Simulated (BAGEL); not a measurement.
# H2CO (formaldehyde) at HF/6-31G(d) (density fitting with qzvpp-jkfit, spherical functions)

Aim: the electronic atomisation energy of H2CO (formaldehyde) at HF/6-31G* (density fitting with qzvpp-jkfit, spherical functions), from 4 runs. 

The results are computed with BAGEL 1.2.2.

15 further runs of the same task are left out: 15 set aside as unsound or not needed.

**Experimental background.**

NIST CCCBDB quotes, for the gas: dipole moment 2.33 D.

How close the calculation comes is told below.

## Step 1: The molecule

H2CO: 4 atoms, total charge 0, spin state singlet. SMILES: `C=O`. Geometry: relaxed at PBE0-D4/def2-TZVP.

Bond lengths: C1–O2 1.195 Å, C1–H3 1.109 Å, C1–H4 1.109 Å. Angles: O2–C1–H3 122.0°, O2–C1–H4 122.0°, H3–C1–H4 116.0°.

## Step 2: A single-point energy at HF/6-31G(d) (density fitting with qzvpp-jkfit, spherical functions)

File hf.json:

```json
{ "bagel": [

{
  "title": "molecule",
  "basis": "6-31gs.json",
  "df_basis": "qzvpp-jkfit",
  "angstrom": true,
  "geometry": [
    { "atom": "C", "xyz": [      -0.002800,      -0.002200,      -0.003300 ] },
    { "atom": "O", "xyz": [       0.692000,       0.544400,       0.801300 ] },
    { "atom": "H", "xyz": [      -0.544800,       0.559700,      -0.790500 ] },
    { "atom": "H", "xyz": [      -0.144300,      -1.101900,      -0.007500 ] }
  ]
},

{ "title": "hf" },

{ "title": "print", "file": "orbitals.molden", "orbitals": true }

]}
```

The basis set 6-31G* is read from a file made from the Basis Set Exchange's data (not shown).

The run is started by

```
BAGEL_NUM_THREADS=1 BAGEL hf.json > hf.out
```

What it wrote:

```text
* using 1 threads per process

  ===============================================================
  ===============================================================

  *** Geometry ***

  { "atom" : "C", "xyz" : [     -0.005291,     -0.004157,     -0.006236 ] },
  { "atom" : "O", "xyz" : [      1.307690,      1.028767,      1.514238 ] },
  { "atom" : "H", "xyz" : [     -1.029523,      1.057680,     -1.493829 ] },
  { "atom" : "H", "xyz" : [     -0.272687,     -2.082289,     -0.014173 ] },

  Number of auxiliary basis functions:      188

  Since a DF basis is specified, we compute 2- and 3-index integrals:
    o Being stored without compression. Storage requirement is 0.002 GB

  Number of basis functions:       32
  Number of electrons      :       16

    * METHOD: MOLECULE                             0.03

  *** RHF ***

  === Nuclear Repulsion ===
    31.4580731864

      * DIIS with orbital gradients will be used.

  === RHF iteration (6-31gs.json) ===
      0       -113.71547585          0.04462230           0.00
      1       -113.77531235          0.03661213           0.00
      2       -113.86356440          0.00305403           0.00
      3       -113.86475437          0.00089423           0.00
      4       -113.86489317          0.00041584           0.00
      5       -113.86494182          0.00010430           0.00
      6       -113.86494366          0.00001691           0.00
      7       -113.86494369          0.00000299           0.00
      8       -113.86494369          0.00000066           0.00
      9       -113.86494369          0.00000030           0.00
     10       -113.86494369          0.00000003           0.00
     11       -113.86494369          0.00000001           0.00
    * SCF iteration converged.

    * Permanent dipole moment:
           (    0.618073,     0.486188,     0.715743) a.u.

    * METHOD: HF                                   0.05

    * METHOD: PRINT                                0.00

  ===============================================================
```

Run time: 0.32 s. Hardware: 1 thread of Intel Xeon 6975P-C (Granite Rapids), shared host.

## Step 3: The C atom

File input.json:

```json
{ "bagel" : [

{
  "title" : "molecule",
  "basis" : "6-31gs.json",
  "df_basis" : "qzvpp-jkfit",
  "angstrom" : "true",
  "geometry" : [
    { "atom" : "C", "xyz" : [       0.000000,       0.000000,       0.000000 ] }
  ]
},

{
  "title" : "uhf",
  "nopen" : 2
},

{
  "title" : "print",
  "file" : "orbitals.molden",
  "orbitals" : "true"
}

]}
```

The basis set 6-31G* is read from a file made from the Basis Set Exchange's data (not shown).

The run is started by

```
BAGEL_NUM_THREADS=1 BAGEL input.json > input.out
```

What it wrote:

```text
* using 1 threads per process

  ===============================================================
  ===============================================================

  *** Geometry ***

  { "atom" : "C", "xyz" : [      0.000000,      0.000000,      0.000000 ] },

  Number of auxiliary basis functions:       75

  Since a DF basis is specified, we compute 2- and 3-index integrals:
    o Being stored without compression. Storage requirement is 0.000 GB

  Number of basis functions:       14
  Number of electrons      :        6

    * METHOD: MOLECULE                             0.02

  *** Open-shell HF ***

  === Nuclear Repulsion ===
     0.0000000000

      * DIIS with orbital gradients will be used.

  === UHF iteration (6-31gs.json) ===
      0        -37.66117580          0.01874557           0.00
      1        -37.67797810          0.00625814           0.00
      2        -37.68011489          0.00248107           0.00
      3        -37.68056677          0.00007728           0.00
      4        -37.68057114          0.00001903           0.00
      5        -37.68057148          0.00000256           0.00
      6        -37.68057148          0.00000067           0.00
      7        -37.68057148          0.00000000           0.00
    * SCF iteration converged.

    * S^2 (UHF) is 2.0047

    * Permanent dipole moment:
           (    0.000000,     0.000000,    -0.000000) a.u.

    * METHOD: UHF                                  0.02

    * METHOD: PRINT                                0.00

  ===============================================================
```

Wall time 0.26 s (1 thread of Intel Xeon 6975P-C (Granite Rapids), shared host).

## Step 4: The H atom at the same level

File calc.json:

```json
{ "bagel": [

{
  "title": "molecule",
  "basis": "6-31gs.json",
  "df_basis": "qzvpp-jkfit",
  "angstrom": true,
  "geometry": [
    { "atom": "H", "xyz": [    0.000000,    0.000000,    0.000000 ] }
  ]
},
{
  "title": "uhf",
  "nopen": 1
},
{
  "title": "print",
  "file": "orbitals.molden",
  "orbitals": true
}

]}
```

The basis set 6-31G* is read from a file made from the Basis Set Exchange's data (not shown).

Run the same way, it converges to -0.49823 Eh (log not shown).

## Step 5: The O atom at the same level

File hf.json:

```json
{ "bagel": [

{
  "title": "molecule",
  "basis": "6-31gs.json",
  "df_basis": "qzvpp-jkfit",
  "angstrom": "true",
  "geometry": [
    { "atom": "O", "xyz": [       0.000000,       0.000000,       0.000000 ] }
  ]
},

{
  "title": "uhf",
  "nopen": 2
},

{
  "title": "print",
  "file": "orbitals.molden",
  "orbitals": "true"
}

]}
```

The basis set 6-31G* is read from a file made from the Basis Set Exchange's data (not shown).

Run the same way, it converges to -74.78316 Eh (log not shown).

## Step 6: Outcome

Level: HF/6-31G* (density fitting with qzvpp-jkfit, spherical functions).

| quantity | value |
| --- | --- |
| molecule: total energy | -113.86494 Eh |
| molecule: dipole moment | 2.70 D |
| molecule: HOMO energy | -11.85 eV |
| molecule: LUMO energy | 3.87 eV |
| molecule: HOMO–LUMO gap | 15.72 eV |
| C atom: total energy | -37.68057 Eh |
| C atom: dipole moment | 0.00 D |
| C atom: ⟨S²⟩ | 2.005 |
| H atom: total energy | -0.49823 Eh |
| H atom: dipole moment | 0.00 D |
| H atom: ⟨S²⟩ | 0.750 |
| O atom: total energy | -74.78316 Eh |
| O atom: dipole moment | 0.00 D |
| O atom: ⟨S²⟩ | 2.006 |
| electronic atomisation energy | 11.014 eV |

Taking the molecule apart into free atoms costs 11.01 eV (1063 kJ/mol), before zero-point energy and without spin-orbit coupling. Hartree–Fock lacks the correlation of the bonding pairs, which as a rule makes this value much too low; in minimal bases other errors can mask that. At HF/6-31G*: The measured dipole moment is 2.33 D (NIST CCCBDB); the computed value is 0.37 D (16 %) too high.
